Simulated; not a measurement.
**GeH (doublet): one geometry, many settings at distance Ge1–H2 = 1.312 Å**

Aim: run GeH (doublet) at one geometry under a spread of methods and options, and see what each costs and gives.

Computed with an electronic-structure code, Gaussian basis. Level: the settings change from run to run.

19 further runs of the same task are left out: 13 that didn't finish, 6 set aside as unsound or not needed.

**1. The geometry**

The geometry derives from a PBE0/def2-TZVP stationary point (not a proven minimum). One bond is set to the value named and the two fragments are kept rigid. No spin-orbit coupling is included. The filled d shell of Ge may be among the frozen orbitals whatever the setting's name suggests; the logs give the count.

2 atoms, charge 0, spin multiplicity 2.

Atoms are counted from 1 here; the program's logs count them from 0.

Bond lengths: Ge1–H2 1.312 Å.

**2. BCCD on ROHF/6-31G***

Contents of in.yaml:

```yaml
crystal:
  periodic: [false, false, false]
  atoms:
    - {symbol: Ge, position_ang: [0.000000, 0.000000, 0.000000]}
    - {symbol: H, position_ang: [0.000000, 0.000000, 1.312000]}
basis:
  gaussian: {orbitals: "6-31G*"}
magnetization: {spin_polarized: false, initial_magnetization: 1}
hamiltonian: {pseudopotentials: {relativity: scalar}}
correlation: {method: bccd, electrons: outside_noble_gas}
accuracy: high
scf: {omitted_lower_state_checks: [cluster_reference]}
```

The run is started by

```
> dft run in.yaml --threads 1 --pin off --events-out ev --progress --plain --max-ram 2393MiB
```

What it wrote, cut to the lines that bear on the results:

```text
Functional definition: HF
  name "HF"
  cite "Fock, Z. Phys. 61, 126 (1930) doi:10.1007/BF01340294"
  parent pbe
[...]
559 factors; integrals over basis functions are off by at most 3.3e-9 eV
[...]
mean field -56952.73789455 eV, -2092.9745136726 hartree, gradient 4.3e-8 eV, S^2 0.750000; 2 other end points of the search recorded, 0 dependent functions left out
14 core orbitals not correlated: weight in the atoms' cores, before any rotation towards them, 0.999 or more for the frozen orbitals, at most 0.001 for the correlated occupied ones
reference -56952.73789455 eV, -2092.9745136726 hartree; 3, 2 occupied and 20, 21 virtual orbitals, 559 factors
second order -1.44307374 eV of doubles, -0.05284823 eV of singles
cycle   1  -1.84591562 eV  change   -3.5e-1 eV  update   5.1e-2
[...]
cycle  20  -1.99407935 eV  change   1.4e-10 eV  update  2.0e-10
Total energy: -56954.73197390 eV, -2093.0477947370 hartree
Relativity: scalar
Checks for a lower state left out: cluster_reference
```

Wall time 0.9 s (1 thread of Arm Neoverse V2, shared host).

From the report: correlation -1.9941 eV; largest double amplitude 0.08.

**3. HF/cc-pVTZ-DK**

Contents of in.yaml:

```yaml
crystal:
  periodic: [false, false, false]
  atoms:
    - {symbol: Ge, position_ang: [0.000000, 0.000000, 0.000000]}
    - {symbol: H, position_ang: [0.000000, 0.000000, 1.312000]}
basis:
  gaussian: {orbitals: cc-pVTZ-DK}
magnetization: {spin_polarized: true, initial_magnetization: 1}
hamiltonian: {xc: hf}
scf: {lower_state_search: light}
output: {orbitals: {seedname: orbitals}}
```

The command is unchanged.

What it wrote:

```text
Functional definition: HF
  name "HF"
  cite "Fock, Z. Phys. 61, 126 (1930) doi:10.1007/BF01340294"
  parent pbe
  exchange = exact_x
  correlation = 0
358 factors; integrals over basis functions are off by at most 9.9e-4 eV
mean field evaluation 1: about -57078.4221 eV, gradient 5.5e0 eV
mean field evaluation 2: about -57078.4232 eV, gradient 5.5e0 eV
mean field evaluation 4: about -57078.7769 eV, gradient 5.5e-1 eV
mean field evaluation 8: about -57078.7791 eV, gradient 8.7e-4 eV
mean field evaluation 16: about -57078.3677 eV, gradient 2.3e0 eV
mean field evaluation 32: about -57077.9966 eV, gradient 4.2e0 eV
mean field -57078.77913488 eV, -2097.6064438209 hartree, gradient 9.6e-6 eV, S^2 0.763759; 0 other end points of the search recorded, 0 dependent functions left out
reference -57078.77913488 eV, -2097.6064438209 hartree; 17, 16 occupied and 40, 41 virtual orbitals, 358 factors
Total energy: -57078.77913488 eV, -2097.6064438209 hartree
Relativity: scalar
```

Run time: 1.1 s. Hardware: 1 thread of Arm Neoverse V2, shared host.

From the report: ⟨S²⟩ of the determinant 0.764 (pure doublet: 0.75).

**4. CCSD on UHF/cc-pVTZ**

Contents of in.yaml:

```yaml
crystal:
  periodic: [false, false, false]
  atoms:
    - {symbol: Ge, position_ang: [0.000000, 0.000000, 0.000000]}
    - {symbol: H, position_ang: [0.000000, 0.000000, 1.312000]}
basis:
  gaussian: {orbitals: cc-pVTZ}
magnetization: {spin_polarized: true, initial_magnetization: 1}
correlation: {method: ccsd, electrons: outside_noble_gas, diis_vectors: 4}
scf: {omitted_lower_state_checks: [cluster_reference]}
output: {forces: true}
```

The command is unchanged.

What it wrote, cut to the lines that bear on the results:

```text
Functional definition: HF
  name "HF"
  cite "Fock, Z. Phys. 61, 126 (1930) doi:10.1007/BF01340294"
  parent pbe
[...]
358 factors; integrals over basis functions are off by at most 1.0e-3 eV
[...]
mean field -56488.19428956 eV, -2075.9028510679 hartree, gradient 2.5e-6 eV, S^2 0.764808; 5 other end points of the search recorded, 0 dependent functions left out
14 core orbitals not correlated: weight in the atoms' cores, before any rotation towards them, 0.999 or more for the frozen orbitals, at most 0.001 for the correlated occupied ones
reference -56488.19428956 eV, -2075.9028510679 hartree; 3, 2 occupied and 40, 41 virtual orbitals, 358 factors
second order -2.03672342 eV of doubles, -0.00000000 eV of singles
cycle   1  -2.40870163 eV  change   -3.7e-1 eV  update   5.4e-2
[...]
cycle  15  -2.58180132 eV  change   -3.4e-9 eV  update   2.2e-8
[...]
Total energy: -56490.77609087 eV, -2075.9977305163 hartree
Atom 0 at     0.000000     0.000000     0.000000 Å, force    -0.000000     0.000000    -7.611180 eV/Å
Atom 1 at     0.000000     0.000000     1.312000 Å, force     0.000000    -0.000000     7.611180 eV/Å
Dipole moment:    -0.000000     0.000000     0.155507 e Å
Checks for a lower state left out: cluster_reference
```

It took 2.4 s on 1 thread of Arm Neoverse V2, shared host.

From the report: ⟨S²⟩ of the determinant 0.765 (pure doublet: 0.75); correlation -2.5818 eV; T1 0.014; largest double amplitude 0.08.

**5. The runs in one table**

Where basis and cores are those of an earlier FCI/cc-pVTZ run (-56490.8512 eV), and the state is the same kind, the miss against it is given.

| level | correlated | functions | energy (eV) | from FCI (meV) | time |
| --- | --- | --- | --- | --- | --- |
| BCCD on ROHF/6-31G* (relativity set) | outside noble gas | 37 | -56954.7320 |  | 0.9 s |
| HF/cc-pVTZ-DK |  | 57 | -57078.7791 |  | 1.1 s |
| CCSD on UHF/cc-pVTZ | outside noble gas | 57 | -56490.7761 | 75.2 | 2.4 s |

**6. What came out**

| quantity | value |
| --- | --- |
| runs | 3 |
| quickest | BCCD on ROHF/6-31G* (relativity set), 0.9 s |
| slowest | CCSD on UHF/cc-pVTZ, 2.4 s |

What this shows: Total energies in different bases, with other cores or another treatment of relativity can't be set against each other. CCSD on UHF/cc-pVTZ took 3 times as long as BCCD on ROHF/6-31G* (relativity set); the jobs differ in more than the method.
